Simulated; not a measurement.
# S on a NaCl(100) slab cut from the Fm-3m phase: a line through a two-coordinate scan

Aim: follow the energy of S on a NaCl(100) slab cut from the Fm-3m phase (4 atoms of substrate and one adsorbate in a 1 × 1 cell) along one coordinate, height of S5 above the plane of Cl4, with the other held at position of S5 along the diagonal of the surface cell, from above Cl4 = 0.71 Å.

The COD cell was measured well above room temperature, so it is larger than a cold one.

Method: DFT PBE, scalar-relativistic, plane waves, PAW.

3 further runs of the same task are left out: 3 set aside as unsound or not needed.

**1. The starting structure**

The structure is monoclinic, space group Cm (No. 8). The conventional cell has a = 5.696 Å, b = 5.696 Å, c = 19.878 Å, α = 90.00°, β = 90.00°, γ = 90.00°. Around Na (site symmetry m) lie 5 Cl at 2.85 to 2.88 Å. Cl (site symmetry m) is surrounded by 5 Na at 2.78 to 2.85 Å. Around Na (site symmetry m) lie 1 S at 2.67 Å and 5 Cl at 2.78 to 2.85 Å. Cl (site symmetry m) is surrounded by 1 S at 1.67 Å. S (site symmetry m) has 1 Cl at 1.67 Å as nearest neighbours.

As a file:

```xyz
5
Lattice="4.0274 0.0000 0.0000 0.0000 4.0274 0.0000 0.0000 0.0000 19.8776" Properties=species:S:1:pos:R:3 pbc="T T T"
Na    2.0137    2.0137    4.0000
Cl    0.0000    0.0000    4.0000
Na    0.0000    0.0000    6.7773
Cl    2.0137    2.0137    6.8776
S     2.5171    2.5171    8.3876
```

This is the geometry of the first run shown, built on a cell relaxed beforehand with the same method.

**2. The scan**

Atoms count from 1 in the order of the input.

S is moved along a line over the surface and along the normal, above a rigid substrate.

- position of S5 along the diagonal of the surface cell, from above Cl4: 8 values from 0.00 to 4.98 Å, periodic
- height of S5 above the plane of Cl4: 7 values from 1.51 to 4.37 Å

Nothing else is relaxed. Points are written as (first, second).

**3. The run at (0.71 Å, 1.51 Å)**

The cell repeats along c, and a dipole correction in the vacuum removes the field between the copies.

File input.yaml:

```yaml
crystal:
  lattice:
    - [4.0273798085, 0.0, 0.0]
    - [0.0, 4.0273798085, 0.0]
    - [0.0, 0.0, 19.8776080688]
  atoms:
    - { symbol: Na, position: [0.5, 0.5, 0.2012314553] }
    - { symbol: Cl, position: [0.0, 0.0, 0.2012314553] }
    - { symbol: Na, position: [0.0, 0.0, 0.3409539738] }
    - { symbol: Cl, position: [0.5, 0.5, 0.3459977702] }
    - { symbol: S, position: [0.625, 0.625, 0.4219626446], spin: 2.0 }
basis:
  ecutwfc: 420
kpoints:
  mp_grid: { grid: [7, 7, 1] }
hamiltonian:
  xc: pbe
scf:
  occupations: { method: gaussian, width: 0.05 }
output:
  forces: true
  eigenvalues: true
  populations: true
magnetization:
  spin_polarized: true
efield:
  axis: 3
  dipole_correction: true
  ramp_width: 0.04
```

On the command line:

```
> dft run input.yaml --threads 1 --pin off --max-ram 3072MiB --backend cpu --events-out ev --progress --plain --runs-dir out
```

The log of the run, shortened:

```text
Warning: RAYON_NUM_THREADS=1 ignored (pool sized by the plan → 1); use --threads N
[...]
Pseudopotentials: kind: paw
Pseudopotential: Na, paw, valence charge 9, recommended cutoff 420 eV (normal), Na.paw
Pseudopotential: Cl, paw, valence charge 7, recommended cutoff 420 eV (normal), Cl.paw
Pseudopotential: S, paw, valence charge 6, recommended cutoff 420 eV (normal), S.paw
Functional definition: PBE
[...]
Crystal: 5 atoms, lattice volume = 322.411 Å³
Basis set: ecut = 420 eV, 6331 PW (Γ), exchange–correlation on 54×54×270 points (8 copies of the dense FFT grid, shifted against one another)
Bands: 25, of which v1, the nominal top of the filled ones, is band 19 counted from 1 (18 counted from 0)
Symmetry: 2 space group operations
k-points: 16 of 49 (time reversal used)
[...]
Starting moments: Σ|m| = 2 μB on 1 of 5 sites
[...]
SCF iter   1: F=—  HF=-6036.112598 eV  |F-HF|=—  |Δ(HF+E_count)|=         —  Δρ=2.36e-2 (↑1.38e-2 ↓2.36e-2)  dr2=3.47e0  dr2_m=6.91e-1  M=0.000 μB ∫|m|=0.271 μB  β_m=0.30  ethr=3.10e-3  p=0.000 e·Å  D=5.24e-6 V/Å  ΔV_dip=-0.00 eV  dr2_dipole=3.65e-1  V_vac-E_F(+/−)=4.92/4.92 eV  ⟨swp⟩=9.8 [...]
spin=Collinear: Resta preconditioning applied to the charge; magnetization (m = ρ↑ − ρ↓) channel mixes plain (no charge-response kernel on spin).
[...]
spin-set hold released at iteration 7 (site moments contracting): the magnetisation degrees of freedom join the quasi-Newton model from the next iteration; the mixer history was flushed
[...]
WARN: the starting moments were not kept: the SCF closed with an absolute magnetisation of 4.7e-6 μB, where they sum to 2 μB in size (1 site). That is at most 0.1 of that sum. Measured as dr2_m measures the in/out step, that magnetisation stands 3.4e-12 eV from none, at or under the [...]
this state was not tested for a lower state beside it, because the mixer in use, unlike msr1, does not test its closes by its own steps (another_mixer; see scf.mixing.algorithm and scf.lower_state_search)
SCF converged after 16 iterations
Magnetization: 0.0000 μB (19.0000 up, 19.0000 down)
Absolute magnetization: 0.0000 μB (∫|ρ↑−ρ↓|, with the PAW one-centre terms)
Spin contamination: 0.0000 ħ² per cell (⟨S²⟩ above its minimum at these occupations)
Per-site moments (μB) at R_I (Å): [(3.2380468018455815e-8, 1.1747123738642034), (-2.5109036109038778e-8, 1.145656652715571), (-6.789564505183771e-8, 1.1033698938059504), (-8.535001309263684e-8, 0.6886363977968972), (-2.3459821393648248e-7, 0.6886363977968972)]
Free energy (F): -6035.800890 eV
[...]
E sigma→0 (E₀):  -6035.800890 eV
Fermi energy:    -0.646501 eV
Dipole field:    D = -0.197251 V/Å  (p = -0.351453 e·Å, saw-weighted, corrected)
Work function:   Φ+ = 5.6883 eV   Φ− = 1.7674 eV
Levels:          The Fermi level and band energies are counted from a zero that moves with the ramp; work functions are not
[...]
--- Forces (eV/Å), atoms counted from 1 ---
  atom   1  Na     0.02643290     0.02643290     0.12201269
  atom   2  Cl     0.03411449     0.03411449    -0.22368643
  atom   3  Na     0.17673455     0.17673455     0.55205048
  atom   4  Cl    -5.48512107    -5.48512107   -15.35316439
  atom   5  S      5.24784122     5.24784122    14.90273284
[...]
--- Band table (eV; the first three rows and the last of 32) ---
[... band rows left out ...]
[...]
--- Löwdin populations: 5 sites ---
  site symbol       q [e]    m [muB]
     0     Na      8.2683     0.0000
     1     Cl      7.6868    -0.0000
     2     Na      8.2880    -0.0000
     3     Cl      7.0212    -0.0000
     4      S      6.3352     0.0000
  spilling = 0.010537 (of n_electrons = 38.000000)
```

Wall time 34 s (1 thread of Intel Xeon 6975P-C (Granite Rapids), shared host); peak memory 0.61 GiB.

This gives gap on the mesh 0.66 eV (a mesh can miss band crossings, so it may be none); dipole along +c -0.351 e·Å per cell.

**4. Grid point (0.71 Å, 1.93 Å)**

Changes to input.yaml since step 3:

```diff
@@ -10,3 +10,3 @@
     - { symbol: Cl, position: [0.5, 0.5, 0.3459977702] }
-    - { symbol: S, position: [0.625, 0.625, 0.4219626446], spin: 2.0 }
+    - { symbol: S, position: [0.625, 0.625, 0.4430919474], spin: 2.0 }
 basis:
```

On the command line:

```
> dft run input.yaml --threads 1 --pin off --max-ram 3072MiB --backend cpu --events-out ev --progress --plain --runs-dir out
```

The log of the run, shortened:

```text
Warning: RAYON_NUM_THREADS=1 ignored (pool sized by the plan → 1); use --threads N
[...]
[... 5 set-up lines as earlier in the session ...]
[...]
Crystal: 5 atoms, lattice volume = 322.411 Å³
Basis set: ecut = 420 eV, 6331 PW (Γ), exchange–correlation on 54×54×270 points (8 copies of the dense FFT grid, shifted against one another)
Bands: 25, of which v1, the nominal top of the filled ones, is band 19 counted from 1 (18 counted from 0)
[... 1 set-up line as earlier in the session ...]
k-points: 16 of 49 (time reversal used)
[...]
Starting moments: Σ|m| = 2 μB on 1 of 5 sites
[...]
WARN: the starting moments were not kept: the SCF closed with an absolute magnetisation of 2.9e-6 μB, where they sum to 2 μB in size (1 site). That is at most 0.1 of that sum. Measured as dr2_m measures the in/out step, that magnetisation stands 1.7e-12 eV from none, at or under the [...]
Free energy (F): -6038.211968 eV
[...]
E sigma→0 (E₀):  -6038.211779 eV
Entropy (-TS):   -0.000378 eV (-0.076 meV/atom)
Fermi energy:    -0.688786 eV
Dipole field:    D = -0.216421 V/Å  (p = -0.385610 e·Å, saw-weighted, corrected)
Work function:   Φ+ = 5.8660 eV   Φ− = 1.5641 eV
Levels:          The Fermi level and band energies are counted from a zero that moves with the ramp; work functions are not
[...]
--- Forces (eV/Å), atoms counted from 1 ---
  atom   1  Na     0.01927330     0.01927330     0.13351533
  atom   2  Cl     0.02150154     0.02150154    -0.23313615
  atom   3  Na    -0.00603362    -0.00603362     0.99151582
  atom   4  Cl    -0.55647814    -0.55647814    -1.30509396
  atom   5  S      0.52173780     0.52173780     0.41314100
[...]
--- Band table (eV; the first three rows and the last of 32) ---
[... band rows left out ...]
[...]
--- Löwdin populations: 5 sites ---
  site symbol       q [e]    m [muB]
     0     Na      8.2634    -0.0000
     1     Cl      7.6895    -0.0000
     2     Na      8.2825    -0.0000
     3     Cl      7.2092     0.0000
     4      S      6.3443    -0.0000
  spilling = 0.005555 (of n_electrons = 38.000000)
```

Wall time 27 s (1 thread of Intel Xeon 6975P-C (Granite Rapids), shared host); peak memory 0.6 GiB.

Read from this run: gap on the mesh 0.13 eV (a mesh can miss band crossings, so it may be none); dipole along +c -0.386 e·Å per cell.

**5. Grid point (0.71 Å, 2.35 Å)**

Changes to input.yaml since step 4:

```diff
@@ -10,3 +10,3 @@
     - { symbol: Cl, position: [0.5, 0.5, 0.3459977702] }
-    - { symbol: S, position: [0.625, 0.625, 0.4430919474], spin: 2.0 }
+    - { symbol: S, position: [0.625, 0.625, 0.4642212502], spin: 2.0 }
 basis:
```

On the command line:

```
> dft run input.yaml --threads 1 --pin off --max-ram 3072MiB --backend cpu --events-out ev --progress --plain --runs-dir out
```

The log of the run, shortened:

```text
Warning: RAYON_NUM_THREADS=1 ignored (pool sized by the plan → 1); use --threads N
[...]
[... 5 set-up lines as earlier in the session ...]
[...]
Crystal: 5 atoms, lattice volume = 322.411 Å³
Basis set: ecut = 420 eV, 6331 PW (Γ), exchange–correlation on 54×54×270 points (8 copies of the dense FFT grid, shifted against one another)
Bands: 25, of which v1, the nominal top of the filled ones, is band 19 counted from 1 (18 counted from 0)
[... 1 set-up line as earlier in the session ...]
k-points: 16 of 49 (time reversal used)
[...]
Starting moments: Σ|m| = 2 μB on 1 of 5 sites
[...]
E sigma→0 (E₀):  -6037.935853 eV
Entropy (-TS):   -0.006999 eV (-1.400 meV/atom)
Fermi energy:    -1.716466 eV
Dipole field:    D = -0.156220 V/Å  (p = -0.278345 e·Å, saw-weighted, corrected)
Work function:   Φ+ = 6.2901 eV   Φ− = 3.1848 eV
Levels:          The Fermi level and band energies are counted from a zero that moves with the ramp; work functions are not
[...]
--- Forces (eV/Å), atoms counted from 1 ---
  atom   1  Na     0.00372115     0.00372115     0.16142674
  atom   2  Cl     0.00108896     0.00108896    -0.21866912
  atom   3  Na    -0.00414673    -0.00414673     0.47351297
  atom   4  Cl    -0.23110419    -0.23110419    -1.35784845
  atom   5  S      0.23043581     0.23043581     0.94156692
[...]
--- Band table (eV; the first three rows and the last of 32) ---
[... band rows left out ...]
[...]
--- Löwdin populations: 5 sites ---
  site symbol       q [e]    m [muB]
     0     Na      8.2696     0.0144
     1     Cl      7.6925     0.0051
     2     Na      8.2859    -0.0006
     3     Cl      7.4723     0.1688
     4      S      6.1631     1.5064
  spilling = 0.003069 (of n_electrons = 38.000000)
```

It took 22 s on 1 thread of Intel Xeon 6975P-C (Granite Rapids), shared host; peak memory 0.6 GiB.

This gives work function 6.29 eV (top face), 3.18 eV (bottom face); dipole along +c -0.278 e·Å per cell.

(Continued in part 2 of 2.)
